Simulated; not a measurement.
# W: rattled cells

The task, for W: compute energies and forces of randomly disturbed cells.

Computed with an electronic-structure code (DFT PBEsol, scalar-relativistic, plane waves, PAW, unless a step's input says otherwise).

3 further runs of the same task are left out: 1 that didn't finish, 2 set aside as unsound or not needed.

## Step 1: The structure to begin with

It takes space group Pm-3n (No. 223, cubic). The conventional cell has a = 5.032 Å, b = 5.032 Å, c = 5.032 Å, α = 90.00°, β = 90.00°, γ = 90.00°. Around W (site symmetry m-3) lie 12 W at 2.81 Å. W (site symmetry -4m2) is surrounded by 6 W at 2.52 to 2.81 Å.

Structure file:

```xyz
8
Lattice="5.0320 0.0000 0.0000 0.0000 5.0320 0.0000 0.0000 0.0000 5.0320" Properties=species:S:1:pos:R:3 pbc="T T T"
W     0.0000    0.0000    0.0000
W     2.5160    2.5160    2.5160
W     0.0000    2.5160    1.2580
W     0.0000    2.5160    3.7740
W     1.2580    0.0000    2.5160
W     3.7740    0.0000    2.5160
W     2.5160    3.7740    0.0000
W     2.5160    1.2580    0.0000
```

It is the result of an earlier relaxation at this level (volume 15.93 Å³/atom; gap on the mesh: none (metal)).

## Step 2: The reference cell

Reference values: F = -82051.7978 eV; pressure 0.00 GPa; largest force 0.000 eV/Å; gap on the mesh none (metal). It was computed beforehand with the settings of the runs below.

## Step 3: Setting up rattled cells

All atoms are moved at random with no net shift, in some cells together with a random strain.

## Step 4: Point rms move = 0.371 Å

Contents of input.yaml:

```yaml
crystal:
  lattice:
    - [4.6992630064, 0.040740042, 0.0719591726]
    - [0.040740042, 4.9795743275, -0.309350466]
    - [0.0719591726, -0.309350466, 5.0011822817]
  atoms:
    - { symbol: W, position: [-0.0435963283, 0.0206871662, 0.0272677205] }
    - { symbol: W, position: [0.4654242899, 0.4283671619, 0.5502078154] }
    - { symbol: W, position: [0.0638796036, 0.4986672678, 0.2137178496] }
    - { symbol: W, position: [0.0113237667, 0.477704344, 0.7585970164] }
    - { symbol: W, position: [0.2093807707, -0.0410126167, 0.5088216396] }
    - { symbol: W, position: [0.7560877563, 0.0711037023, 0.4650065714] }
    - { symbol: W, position: [0.4727051971, 0.8367517445, -0.037624039] }
    - { symbol: W, position: [0.5647949441, 0.2077312301, 0.014005426] }
basis:
  ecutwfc: 420
kpoints:
  mp_grid: { grid: [8, 8, 8] }
hamiltonian:
  xc: pbesol
scf:
  occupations: { method: gaussian, width: 0.15 }
output:
  forces: true
  stress: true
  eigenvalues: true
```

Run with:

```bash
dft run input.yaml --threads 2 --pin off --max-ram 5120MiB --backend cpu --events-out ev --progress --plain --runs-dir out
```

The log of the run:

```text
Warning: RAYON_NUM_THREADS=2 ignored (pool sized by the plan → 2); use --threads N
Engine: dft, x86_64-unknown-linux-gnu
Pseudopotentials: kind: paw
Pseudopotential: W, paw, valence charge 14, recommended cutoff 420 eV (normal), W.paw
Functional definition: PBEsol
  exchange = pbesol_x
  correlation = pbesol_c
Crystal: 8 atoms, lattice volume = 116.544 Å³
Basis set: ecut = 420 eV, 2289 PW (Γ), exchange–correlation on 64×72×72 points (8 copies of the dense FFT grid, shifted against one another)
Bands: 68, of which v1, the nominal top of the filled ones, is band 56 counted from 1 (55 counted from 0)
Symmetry: 1 space group operations
Space group: P1 (ITA 1), of the structure as read, at distance tolerance 4.9e-5 Å
k-points: 260 of 512 (time reversal used)
Non-local potential: W, projectors of the file, l = 0: 3, l = 1: 2, l = 2: 2, l = 3: 1
PAW form: soft (Blöchl's): semilocal exchange-correlation on the pseudo side does not see the compensation charge
PAW frozen core: W, regenerated for the run's functional, and the local potential with it (the file was generated under x = pbe(κ = 0.804, μ = 0.2195149727645171), c = pbe(β = 0.06672455060314922))
PAW one-centre angular grid: W, 590 points (default); XC on 64 Gauss nodes
Initial density: superposition of atomic densities (neutral atoms: chi_scale 0, normalization atom), corrected by the library's trained network
Initial wavefunctions: pseudopotential atomic-orbital guess
Functional: x = pbesol(κ = 0.804, μ = 0.12345679012345678), c = pbesol(β = 0.046)
SCF iter   1: F=—  HF=-82034.240966 eV  |F-HF|=—  |Δ(HF+E_count)|=         —  Δρ=1.39e-2  dr2=3.00e-1  ethr=1.77e-3  ⟨swp⟩=5.1  Hψ=59837  notcnv=0
preconditioner: auto → Kerker (q_TF=auto, 2.710 Å⁻¹)  [metal: Δε(μ)=0.005 eV  Ē_g=5.873 eV  σ=0.150 eV  W_gap=0.02  n_scr=36 (ndim 8)  ℏωp=23.8 eV  f_vac=0.000  D(μ)=5.64/eV (n_scr^D=48)]
SCF iter   2: F=—  HF=-82034.205456 eV  |F-HF|=—  |Δ(HF+E_count)|=   3.55e-2  Δρ=7.86e-3  dr2=1.01e-1  ethr=2.68e-4  ⟨swp⟩=1.0  Hψ=20540  notcnv=0
SCF iter   3: F=—  HF=-82034.185559 eV  |F-HF|=—  |Δ(HF+E_count)|=   1.99e-2  Δρ=9.19e-4  dr2=1.58e-3  ethr=9.03e-5  ⟨swp⟩=2.0  Hψ=22935  notcnv=0
SCF iter   4: F=—  HF=-82034.185207 eV  |F-HF|=—  |Δ(HF+E_count)|=   3.53e-4  Δρ=2.15e-4  dr2=9.98e-5  ethr=1.41e-6  ⟨swp⟩=2.0  Hψ=23288  notcnv=0
SCF iter   5: F=—  HF=-82034.185160 eV  |F-HF|=—  |Δ(HF+E_count)|=   4.67e-5  Δρ=5.87e-5  dr2=6.36e-6  ethr=8.91e-8  ⟨swp⟩=2.0  Hψ=23018  notcnv=0
SCF iter   6: F=—  HF=-82034.185158 eV  |F-HF|=—  |Δ(HF+E_count)|=   1.67e-6  Δρ=1.26e-5  dr2=3.08e-7  ethr=5.68e-9  ⟨swp⟩=2.0  Hψ=23055  notcnv=0
SCF iter   7: F=-82034.185158 eV  HF=-82034.185158 eV  |F-HF|=7.71e-9  |Δ(HF+E_count)|=   7.34e-8  Δρ=2.75e-6  dr2=1.35e-8  ethr=8.93e-11  ⟨swp⟩=10.2  Hψ=73449  notcnv=0
SCF 1 converged in 7 iterations: F = -82034.185158 eV  dr2 = 1.35e-8
SCF converged after 7 iterations
Free energy (F): -82034.185158 eV
Harris-Foulkes:  -82034.185158 eV  (|F-HF|=7.71e-9)
Internal energy: -82034.120797 eV  (E = F + TS)
E sigma→0 (E₀):  -82034.152978 eV
Entropy (-TS):   -0.064361 eV (-8.045 meV/atom)
Fermi energy:    24.390497 eV
--- Per-component energies (eV) ---
  E_band       = -447.529583
  E_kinetic    = 3698.174969
  E_local      = -5337.029763  (includes V_loc(G=0)·N_el)
  E_nonlocal   = 57.368905
  E_hartree    = 2054.741700
  E_xc         = -2145.538941
  E_vxc        = -1939.953954  (∫ρ·V_xc dr)
  E_paw        = -67505.541878  (= ΣΔE_a)
  E_vpaw       = -1035.570046  (= ΣTr[D̂ρ^β])
  E_aug_tail   = -0.000503  (compensation charges beyond the density's cutoff)
  E_ewald      = -12858.069624
  E_core_change = 1.774337  (= ΣΔE_core)
  E_smearing   = -0.064361  (= −TS)
  E_closure    = 0.000000  (closes the sum)
  Σ components = -82034.185158   (vs F -82034.185158, Δ=0.00e0)
--- Forces (eV/Å), atoms counted from 1 ---
  atom   1  W     15.40809329    -6.97568842    -4.90624477
  atom   2  W      0.56548393     6.37676982    -2.61038603
  atom   3  W     -1.00645330     1.32648841     5.08975614
  atom   4  W     -3.14831292     2.31536328    -1.90715726
  atom   5  W      5.23219962    -0.87591447     0.61243110
  atom   6  W     -2.52171941    -5.99938943     4.48049254
  atom   7  W     -5.36842706   -24.73757350    -0.49157738
  atom   8  W     -9.16085102    28.56991694    -0.26730666
  max |Σ_I F_I| component: 2.74e-5 eV/Å
--- Stress (GPa, compression-positive) ---
      104.752395     -11.075385       1.973277
      -11.075386      98.119166      11.031271
        1.973277      11.031271      58.538343
  P = ⅓ Tr σ = 87.1366 GPa (871.366 kbar)
--- Band table (eV; the first three rows and the last of 260) ---
  k-point 0: bands = ["-50.1141", "-49.4554", "-49.1848", "-49.0864", "-48.9930", "-48.8909", "-48.8016", "-48.5171", "-17.5913", "-16.2534", "-15.6704", "-14.9533", "-14.7790", "-14.6359", "-14.3086", "-13.9659", "-13.8638", "-13.5920", "-13.5347", "-13.4788", "-13.3187", "-13.2219", "-13.1017", "-13.0182", "-12.8153", "-12.7159", "-12.7066", "-12.5308", "-12.2924", "-11.9408", "-11.7516", "-10.7249", "14.7582", "17.8959", "18.1280", "18.4266", "18.7045", "18.8443", "19.2679", "19.5188", "19.7666", "20.1917", "20.3422", "20.7084", "20.9790", "21.2330", "21.4344", "21.7178", "21.8773", "22.1630", "22.4030", "22.7548", "22.9174", "23.3786", "23.5743", "24.0544", "24.6123", "24.7311", "25.4499", "25.6845", "26.1424", "26.4778", "26.6719", "27.0172", "27.1129", "27.4499", "27.9071", "28.1591"]
  k-point 1: bands = ["-50.1133", "-49.4553", "-49.1818", "-49.0879", "-48.9917", "-48.8963", "-48.8001", "-48.5171", "-17.5923", "-16.2572", "-15.6731", "-14.9158", "-14.7453", "-14.6204", "-14.2960", "-13.9745", "-13.8629", "-13.6088", "-13.5344", "-13.4831", "-13.3131", "-13.2289", "-13.1053", "-13.0391", "-12.8096", "-12.7276", "-12.7031", "-12.5432", "-12.3346", "-11.9374", "-11.7525", "-10.7258", "14.9292", "17.9576", "18.0562", "18.4219", "18.6535", "18.8253", "19.1241", "19.4772", "19.8218", "20.0830", "20.3345", "20.7308", "21.0423", "21.3480", "21.4290", "21.6910", "21.8302", "22.1295", "22.3955", "22.8040", "22.9995", "23.3945", "23.8382", "24.2186", "24.4520", "24.8627", "25.3712", "25.7246", "26.1819", "26.2972", "26.6678", "26.9223", "27.0955", "27.4877", "27.8914", "28.1671"]
  k-point 2: bands = ["-50.1116", "-49.4550", "-49.1741", "-49.0919", "-48.9879", "-48.9096", "-48.7970", "-48.5170", "-17.5948", "-16.2663", "-15.6802", "-14.8130", "-14.6890", "-14.5472", "-14.2578", "-14.0034", "-13.8745", "-13.6426", "-13.5650", "-13.4696", "-13.3102", "-13.2311", "-13.1261", "-13.0755", "-12.8034", "-12.7561", "-12.7028", "-12.5979", "-12.4075", "-11.9299", "-11.7554", "-10.7278", "15.4154", "17.7508", "18.1362", "18.3414", "18.4166", "18.8651", "19.0740", "19.5159", "19.7882", "19.8783", "20.2942", "20.6697", "21.1178", "21.2873", "21.4255", "21.7335", "21.9972", "22.2735", "22.5384", "22.7927", "23.1731", "23.3326", "24.0944", "24.3771", "24.5684", "24.9721", "25.3760", "25.7514", "25.9395", "26.1443", "26.5921", "26.8429", "27.1374", "27.5468", "28.0278", "28.1691"]
  k-point 259: bands = ["-50.0837", "-49.3900", "-49.1803", "-49.1307", "-49.0364", "-48.9465", "-48.7917", "-48.4920", "-17.5525", "-15.9949", "-15.3952", "-14.5679", "-14.5083", "-14.3299", "-14.2148", "-13.9889", "-13.9351", "-13.8912", "-13.6690", "-13.5355", "-13.4564", "-13.3146", "-13.2183", "-13.0944", "-12.9216", "-12.8797", "-12.7864", "-12.6721", "-12.5742", "-12.0660", "-11.7119", "-10.8171", "17.3439", "17.8973", "18.1514", "18.3659", "18.5955", "18.8151", "18.9018", "19.4462", "19.6568", "19.9147", "20.2400", "20.5586", "20.6683", "21.1642", "21.2090", "21.7364", "21.8475", "22.3558", "22.7229", "22.9675", "23.0767", "23.6023", "23.9025", "24.2907", "24.4225", "25.1276", "25.4924", "25.5670", "26.0400", "26.4028", "26.7235", "27.0798", "27.5814", "28.1262", "28.3064", "28.4447"]
```

Run time: 2.4 min. Hardware: 2 threads of Intel Xeon at 2.50GHz (Skylake/Cascade Lake), shared host; peak memory 1.5 GiB.

## Step 5: Variant: hubbard.sites [{species: W, l: d, u_eff: 4.0}], hubbard.double_counting fll

Changes to input.yaml since step 4:

```diff
@@ -20,2 +20,3 @@
   xc: pbesol
+  hubbard: { sites: [{ species: W, l: d, u_eff: 4.0 }], double_counting: fll }
 scf:
@@ -24,3 +25,3 @@
   forces: true
+  eigenvalues: true
   stress: true
-  eigenvalues: true
```

Run with:

```bash
dft run input.yaml --threads 2 --pin off --max-ram 5120MiB --backend cpu --events-out ev --progress --plain --runs-dir out
```

The log of the run:

```text
Warning: RAYON_NUM_THREADS=2 ignored (pool sized by the plan → 2); use --threads N
W: projections on atomic orbitals take those of the free atom [Kr 4d10 4f14] 5s2 5p6 5d4 6s2, of charge +0.00 (hamiltonian.pseudopotentials.projection_atoms); the dataset's partial waves leave at most 6.5e-5 of an orbital's norm unspanned inside its sphere
[... 6 set-up lines as earlier in the session ...]
Crystal: 8 atoms, lattice volume = 116.544 Å³
Basis set: ecut = 420 eV, 2289 PW (Γ), exchange–correlation on 64×72×72 points (8 copies of the dense FFT grid, shifted against one another)
Bands: 68, of which v1, the nominal top of the filled ones, is band 56 counted from 1 (55 counted from 0)
[... 2 set-up lines as earlier in the session ...]
k-points: 260 of 512 (time reversal used)
[... 4 set-up lines as earlier in the session ...]
Initial density: superposition of atomic densities (chi_scale 0.1, normalization cell)
[... 2 set-up lines as earlier in the session ...]
SCF iter   1: F=—  HF=-81994.946158 eV  |F-HF|=—  |Δ(HF+E_count)|=         —  Δρ=7.84e-2  dr2=1.29e1  ethr=3.10e-3  ⟨swp⟩=5.8  Hψ=60644  notcnv=0
preconditioner: auto → Kerker (q_TF=auto, 2.710 Å⁻¹)  [metal: Δε(μ)=0.000 eV  Ē_g=6.113 eV  σ=0.150 eV  W_gap=0.00  n_scr=36 (ndim 8)  ℏωp=23.8 eV  f_vac=0.000  D(μ)=5.57/eV (n_scr^D=48)]
SCF iter   2: F=—  HF=-81994.770275 eV  |F-HF|=—  |Δ(HF+E_count)|=   1.76e-1  Δρ=4.31e-2  dr2=3.26e0  ethr=3.10e-3  ⟨swp⟩=2.4  Hψ=28901  notcnv=0  defer=1020
SCF iter   3: F=—  HF=-81994.726856 eV  |F-HF|=—  |Δ(HF+E_count)|=   4.34e-2  Δρ=1.02e-2  dr2=2.27e-1  ethr=2.91e-3  ⟨swp⟩=2.2  Hψ=25243  notcnv=0  defer=1020
SCF iter   4: F=—  HF=-81994.695694 eV  |F-HF|=—  |Δ(HF+E_count)|=   3.12e-2  Δρ=3.41e-3  dr2=2.89e-2  ethr=2.03e-4  ⟨swp⟩=2.1  Hψ=26883  notcnv=0  defer=969
SCF iter   5: F=—  HF=-81994.694324 eV  |F-HF|=—  |Δ(HF+E_count)|=   1.37e-3  Δρ=1.41e-3  dr2=3.92e-3  ethr=2.58e-5  ⟨swp⟩=2.0  Hψ=22958  notcnv=0  defer=969
SCF iter   6: F=—  HF=-81994.694107 eV  |F-HF|=—  |Δ(HF+E_count)|=   2.16e-4  Δρ=4.78e-4  dr2=4.34e-4  ethr=3.50e-6  ⟨swp⟩=2.0  Hψ=22427  notcnv=0  defer=969
SCF iter   7: F=—  HF=-81994.694091 eV  |F-HF|=—  |Δ(HF+E_count)|=   1.67e-5  Δρ=1.37e-4  dr2=2.13e-5  ethr=3.87e-7  ⟨swp⟩=2.0  Hψ=22771  notcnv=0  defer=969
SCF iter   8: F=—  HF=-81994.694094 eV  |F-HF|=—  |Δ(HF+E_count)|=   3.79e-6  Δρ=4.51e-5  dr2=2.97e-6  ethr=1.90e-8  ⟨swp⟩=2.0  Hψ=23691  notcnv=0  defer=969
SCF iter   9: F=—  HF=-81994.694095 eV  |F-HF|=—  |Δ(HF+E_count)|=   4.20e-7  Δρ=1.39e-5  dr2=1.83e-7  ethr=2.65e-9  ⟨swp⟩=2.0  Hψ=22857  notcnv=0  defer=969
SCF iter  10: F=-81994.694095 eV  HF=-81994.694095 eV  |F-HF|=1.01e-8  |Δ(HF+E_count)|=   8.35e-8  Δρ=5.18e-6  dr2=3.16e-8  ethr=8.93e-11  ⟨swp⟩=12.7  Hψ=73819  notcnv=0
SCF 1 converged in 10 iterations: F = -81994.694095 eV  dr2 = 3.16e-8
SCF converged after 10 iterations
Free energy (F): -81994.694095 eV
Harris-Foulkes:  -81994.694095 eV  (|F-HF|=1.01e-8)
Internal energy: -81994.632869 eV  (E = F + TS)
E sigma→0 (E₀):  -81994.663482 eV
Entropy (-TS):   -0.061226 eV (-7.653 meV/atom)
Fermi energy:    24.340060 eV
--- Per-component energies (eV) ---
  E_band       = -449.914737
  E_kinetic    = 3699.552651
  E_local      = -5339.769866  (includes V_loc(G=0)·N_el)
  E_nonlocal   = 57.414253
  E_hartree    = 2056.767941
  E_xc         = -2145.825682
  E_vxc        = -1940.296320  (∫ρ·V_xc dr)
  E_hubbard    = 39.284614  (on-site DFT+U / exact-exchange correction)
  E_vhub       = -4.508809  (the Hubbard potential's part of the band-sum identity)
  E_paw        = -67505.760991  (= ΣΔE_a)
  E_vpaw       = -1035.844259  (= ΣTr[D̂ρ^β])
  E_aug_tail   = -0.000503  (compensation charges beyond the density's cutoff)
  E_ewald      = -12858.069624
  E_core_change = 1.774337  (= ΣΔE_core)
  E_smearing   = -0.061226  (= −TS)
  E_closure    = 0.000000  (closes the sum)
  Σ components = -81994.694095   (vs F -81994.694095, Δ=0.00e0)
--- Forces (eV/Å), atoms counted from 1 ---
  atom   1  W     15.54588827    -7.02109850    -4.84896835
  atom   2  W      0.54406910     6.26270383    -2.49857080
  atom   3  W     -0.95520951     1.21425021     5.20425263
  atom   4  W     -3.19207974     2.42492054    -2.07965332
  atom   5  W      5.33662376    -0.84160282     0.51385237
  atom   6  W     -2.59431602    -6.08995863     4.41434255
  atom   7  W     -5.27850060   -24.82365744    -0.45227734
  atom   8  W     -9.40649147    28.87453820    -0.25297772
  max |Σ_I F_I| component: 9.54e-5 eV/Å
--- Stress (GPa, compression-positive) ---
      106.294886     -11.425253       1.467423
      -11.425253      99.334941      10.290779
        1.467423      10.290779      59.096800
  P = ⅓ Tr σ = 88.2422 GPa (882.422 kbar)
--- Band table (eV; the first three rows and the last of 260) ---
  k-point 0: bands = ["-50.0844", "-49.4483", "-49.1826", "-49.0810", "-48.9735", "-48.8713", "-48.7886", "-48.4808", "-17.5520", "-16.2109", "-15.6369", "-14.9336", "-14.7538", "-14.6194", "-14.3029", "-13.9607", "-13.8504", "-13.5948", "-13.5305", "-13.4812", "-13.3174", "-13.2069", "-13.0987", "-13.0123", "-12.7969", "-12.6921", "-12.6817", "-12.5161", "-12.2663", "-11.9050", "-11.7038", "-10.6855", "14.7555", "17.8037", "18.1089", "18.3220", "18.6124", "18.8619", "19.2517", "19.4918", "19.6874", "20.1828", "20.3401", "20.6124", "20.9210", "21.0206", "21.2904", "21.5396", "21.8454", "22.0002", "22.3905", "22.5547", "22.7657", "23.3071", "23.4485", "23.9762", "24.5623", "24.7495", "25.4149", "25.6500", "26.0928", "26.5227", "26.8177", "27.0569", "27.1165", "27.4759", "27.8679", "28.1947"]
  k-point 1: bands = ["-50.0836", "-49.4479", "-49.1790", "-49.0821", "-48.9726", "-48.8755", "-48.7873", "-48.4806", "-17.5530", "-16.2148", "-15.6395", "-14.8960", "-14.7211", "-14.6034", "-14.2904", "-13.9690", "-13.8489", "-13.6114", "-13.5321", "-13.4839", "-13.3115", "-13.2154", "-13.1016", "-13.0328", "-12.7923", "-12.7044", "-12.6776", "-12.5288", "-12.3085", "-11.9017", "-11.7046", "-10.6863", "14.9266", "17.8782", "18.0309", "18.3050", "18.6460", "18.8093", "19.0688", "19.4615", "19.7289", "20.0378", "20.3361", "20.6527", "20.9621", "21.1630", "21.3051", "21.4891", "21.7727", "22.0470", "22.3129", "22.6018", "22.8749", "23.3043", "23.7301", "24.1707", "24.4017", "24.8374", "25.3584", "25.7044", "26.1488", "26.4061", "26.7227", "26.9811", "27.1026", "27.4898", "27.8631", "28.2054"]
  k-point 2: bands = ["-50.0815", "-49.4468", "-49.1698", "-49.0849", "-48.9701", "-48.8860", "-48.7846", "-48.4803", "-17.5553", "-16.2240", "-15.6462", "-14.7921", "-14.6694", "-14.5272", "-14.2527", "-13.9965", "-13.8597", "-13.6464", "-13.5647", "-13.4687", "-13.3060", "-13.2219", "-13.1219", "-13.0682", "-12.7871", "-12.7336", "-12.6787", "-12.5826", "-12.3819", "-11.8945", "-11.7072", "-10.6883", "15.4118", "17.7410", "18.0413", "18.2895", "18.4024", "18.8432", "19.0197", "19.4519", "19.7423", "19.8066", "20.2976", "20.5724", "21.0293", "21.1325", "21.3233", "21.5704", "21.8362", "22.1574", "22.4385", "22.6571", "23.0549", "23.2413", "24.0400", "24.2581", "24.5484", "24.9581", "25.3932", "25.7846", "25.9329", "26.1781", "26.6407", "26.8735", "27.1523", "27.5657", "28.0127", "28.1490"]
  k-point 259: bands = ["-50.0482", "-49.3783", "-49.1708", "-49.1272", "-49.0070", "-48.9262", "-48.7776", "-48.4560", "-17.5125", "-15.9515", "-15.3614", "-14.5449", "-14.4856", "-14.3101", "-14.2045", "-13.9815", "-13.9262", "-13.8824", "-13.6615", "-13.5325", "-13.4587", "-13.3119", "-13.2117", "-13.0914", "-12.9028", "-12.8631", "-12.7694", "-12.6520", "-12.5508", "-12.0358", "-11.6649", "-10.7796", "17.4010", "17.8718", "18.0775", "18.3326", "18.5240", "18.7878", "18.8775", "19.3977", "19.6174", "19.8190", "20.1513", "20.4884", "20.6240", "21.0041", "21.0741", "21.7087", "21.7940", "22.2314", "22.6152", "22.8609", "22.9948", "23.4788", "23.7954", "24.2030", "24.3637", "25.1214", "25.4717", "25.5873", "26.0613", "26.4876", "26.7717", "27.0690", "27.6235", "28.1080", "28.2252", "28.4696"]
Occupation matrices written to <dir>
```

Run time: 4.7 min. Hardware: 2 threads of Intel Xeon at 2.50GHz (Skylake/Cascade Lake), shared host; peak memory 2.5 GiB.

```tsv
run	ending	energy change	pressure (GPa)	gap (eV)	force (eV/Å)	cycles	time
step 4	converged	0	87.1	0.00	30.00	7	2.4 min
variant	converged	+4.94 eV/atom (U changed: no physical gain or loss)	88.2	0.00	30.37	10	4.7 min
```

Changing the Hubbard U moves the energy by +4.94 eV/atom, and the pressure goes from 87.1 to 88.2 GPa and the largest force goes from 30.00 to 30.37 eV/Å. The U term adds an energy of its own, so the shift says nothing about which run is better. Cost: 10 SCF cycles against 7, 4.7 min against 2.4 min.

[end of part 1 of 2]
